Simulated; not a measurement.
**Molecular dynamics of Na3Th2As4O16, charge -1**

input.yaml

```yaml
accuracy: low
crystal:
  lattice:
    - [0.0, 6.286668, 9.291435]
    - [3.591675, 0.0, 9.291435]
    - [3.591675, 6.286668, 0.0]
  atoms:
    - { symbol: Na, position: [0.35749, 0.35749, 0.64251] }
    - { symbol: Na, position: [0.64251, 0.64251, 0.35749] }
    - { symbol: Na, position: [0.89251, 0.89251, 0.60749] }
    - { symbol: Th, position: [0.0, 0.0, 0.0] }
    - { symbol: Th, position: [0.25, 0.25, 0.25] }
    - { symbol: As, position: [0.17921, 0.17921, 0.82079] }
    - { symbol: As, position: [0.82079, 0.82079, 0.17921] }
    - { symbol: As, position: [0.07079, 0.07079, 0.42921] }
    - { symbol: As, position: [0.42921, 0.42921, 0.07079] }
    - { symbol: O, position: [0.32894, 0.91132, 0.73968] }
    - { symbol: O, position: [0.91132, 0.32894, 0.02006] }
    - { symbol: O, position: [0.02006, 0.73968, 0.91132] }
    - { symbol: O, position: [0.73968, 0.02006, 0.32894] }
    - { symbol: O, position: [0.92106, 0.33868, 0.51032] }
    - { symbol: O, position: [0.33868, 0.92106, 0.22994] }
    - { symbol: O, position: [0.22994, 0.51032, 0.33868] }
    - { symbol: O, position: [0.51032, 0.22994, 0.92106] }
    - { symbol: O, position: [0.29303, 0.17875, 0.91385] }
    - { symbol: O, position: [0.17875, 0.29303, 0.61437] }
    - { symbol: O, position: [0.61437, 0.91385, 0.17875] }
    - { symbol: O, position: [0.91385, 0.61437, 0.29303] }
    - { symbol: O, position: [0.95697, 0.07125, 0.33615] }
    - { symbol: O, position: [0.07125, 0.95697, 0.63563] }
    - { symbol: O, position: [0.63563, 0.33615, 0.07125] }
    - { symbol: O, position: [0.33615, 0.63563, 0.95697] }
total_charge: -1
basis:
  ecutwfc: 200.0
kpoints:
  mp_grid: { grid: [2, 2, 2] }
hamiltonian:
  xc: pbe
scf:
  occupations: { method: fermi_dirac, width: 0.05 }
  lower_state_search: "off"
  max_iter: 53
md:
  timestep: 1
  n_steps: 200
  ensemble: nvt_langevin
  temperature: 900.0
  initial_velocities: maxwell_boltzmann
  seed: 909178
  friction: 0.02
```

Launched with:

```bash
$ dft run input.yaml --threads 2 --pin off --max-ram 5120MiB --backend cpu --events-out ev --progress --plain --runs-dir out
```

It starts from an unrelaxed structure (largest force component 1.46 eV/Å).

Output, in part (step lines):

```
md step     0: t =     0.00 fs  T =   864.0 K  F+E_penalty+E_count = -59297.11802906 eV  E_kin = 2.792016 eV  (11 SCF iters)
md step     1: t =     1.00 fs  T =   872.4 K  F+E_penalty+E_count = -59297.10405511 eV  E_kin = 2.819033 eV  (8 SCF iters)
md step     2: t =     2.00 fs  T =   903.6 K  F+E_penalty+E_count = -59297.07653621 eV  E_kin = 2.919876 eV  (8 SCF iters)
md step     3: t =     3.00 fs  T =   884.2 K  F+E_penalty+E_count = -59297.03405591 eV  E_kin = 2.857431 eV  (8 SCF iters)
md step     4: t =     4.00 fs  T =   871.7 K  F+E_penalty+E_count = -59296.98004134 eV  E_kin = 2.816802 eV  (8 SCF iters)
md step     5: t =     5.00 fs  T =   868.0 K  F+E_penalty+E_count = -59296.92289495 eV  E_kin = 2.804842 eV  (6 SCF iters)
md step     6: t =     6.00 fs  T =   862.5 K  F+E_penalty+E_count = -59296.86842846 eV  E_kin = 2.787108 eV  (6 SCF iters)
md step     7: t =     7.00 fs  T =   853.7 K  F+E_penalty+E_count = -59296.82182734 eV  E_kin = 2.758810 eV  (7 SCF iters)
[... lines left out ...]
md step   200: t =   200.00 fs  T =   710.1 K  F+E_penalty+E_count = -59293.98582488 eV  E_kin = 2.294699 eV  (8 SCF iters)
```

The steps, from the saved trajectory:

| time (fs) | T (K) | potential energy less start (eV) |
| --- | --- | --- |
| 0 | 864 | 0.000 |
| 6 | 862 | 0.250 |
| 12 | 785 | 0.440 |
| 18 | 735 | 0.889 |
| 24 | 599 | 1.284 |
| 30 | 677 | 1.286 |
| 36 | 779 | 1.230 |
| 42 | 687 | 1.472 |
| 48 | 603 | 1.910 |
| 54 | 728 | 1.949 |
| 60 | 850 | 1.822 |
| 66 | 1047 | 1.917 |
| 72 | 992 | 2.032 |
| 78 | 930 | 1.766 |
| 84 | 1162 | 1.466 |
| 90 | 1164 | 1.351 |
| 96 | 1002 | 1.866 |
| 102 | 824 | 2.222 |
| 108 | 929 | 1.944 |
| 114 | 1115 | 1.867 |
| 120 | 1114 | 1.882 |
| 126 | 957 | 2.064 |
| 132 | 868 | 2.152 |
| 138 | 982 | 2.078 |
| 144 | 1033 | 2.345 |
| 150 | 831 | 2.535 |
| 156 | 1019 | 2.217 |
| 162 | 1100 | 1.951 |
| 168 | 1028 | 2.035 |
| 174 | 948 | 2.191 |
| 180 | 1008 | 2.102 |
| 186 | 1096 | 2.169 |
| 192 | 948 | 2.546 |
| 198 | 806 | 2.987 |

All steps were run. A run of 0.2 ps of so small a system gives no equilibrium averages. The plane-wave cutoff is below what these datasets need, so energies and pressures aren't converged. Limits of this set-up: coarse k mesh, no spin, though dangling bonds at a vacancy may carry it, a small cell, in which the defect meets its images, low accuracy level, charged cell in a uniform background, uncorrected.

Mean squared displacements from the first frame to the last, about the centre of mass: Na 0.15 Å², Th 0.05 Å², As 0.08 Å², O 0.27 Å².

Last frame:

```xyz
25
Lattice="0.0000 6.2867 9.2914 3.5917 0.0000 9.2914 3.5917 6.2867 0.0000" Properties=species:S:1:pos:R:3
Na 3.545 5.878 7.132
Na 3.718 5.819 11.993
Na 5.408 9.221 16.607
Th 0.459 -0.096 0.324
Th 1.856 2.931 4.835
As 3.603 6.238 3.492
As 3.485 6.172 15.387
As 2.298 2.991 1.456
As 2.180 2.966 8.323
O 5.844 6.221 11.732
O 1.409 5.720 11.773
O 5.819 5.630 7.125
O 1.263 6.824 6.867
O 3.111 8.629 11.976
O 4.522 3.832 11.323
O 3.303 3.267 7.034
O 4.476 8.936 7.035
O 3.877 7.704 4.319
O 3.378 5.371 4.813
O 4.140 4.818 14.537
O 3.144 7.504 14.382
O 1.966 7.810 9.810
O 7.155 4.123 9.879
O 2.097 4.613 8.805
O 6.232 8.118 9.543
```

The run took 8.6 min on 2 threads of Intel(R) Xeon(R) Platinum 8488C (Sapphire Rapids), with other jobs on the host, peak memory 0.77 GiB.
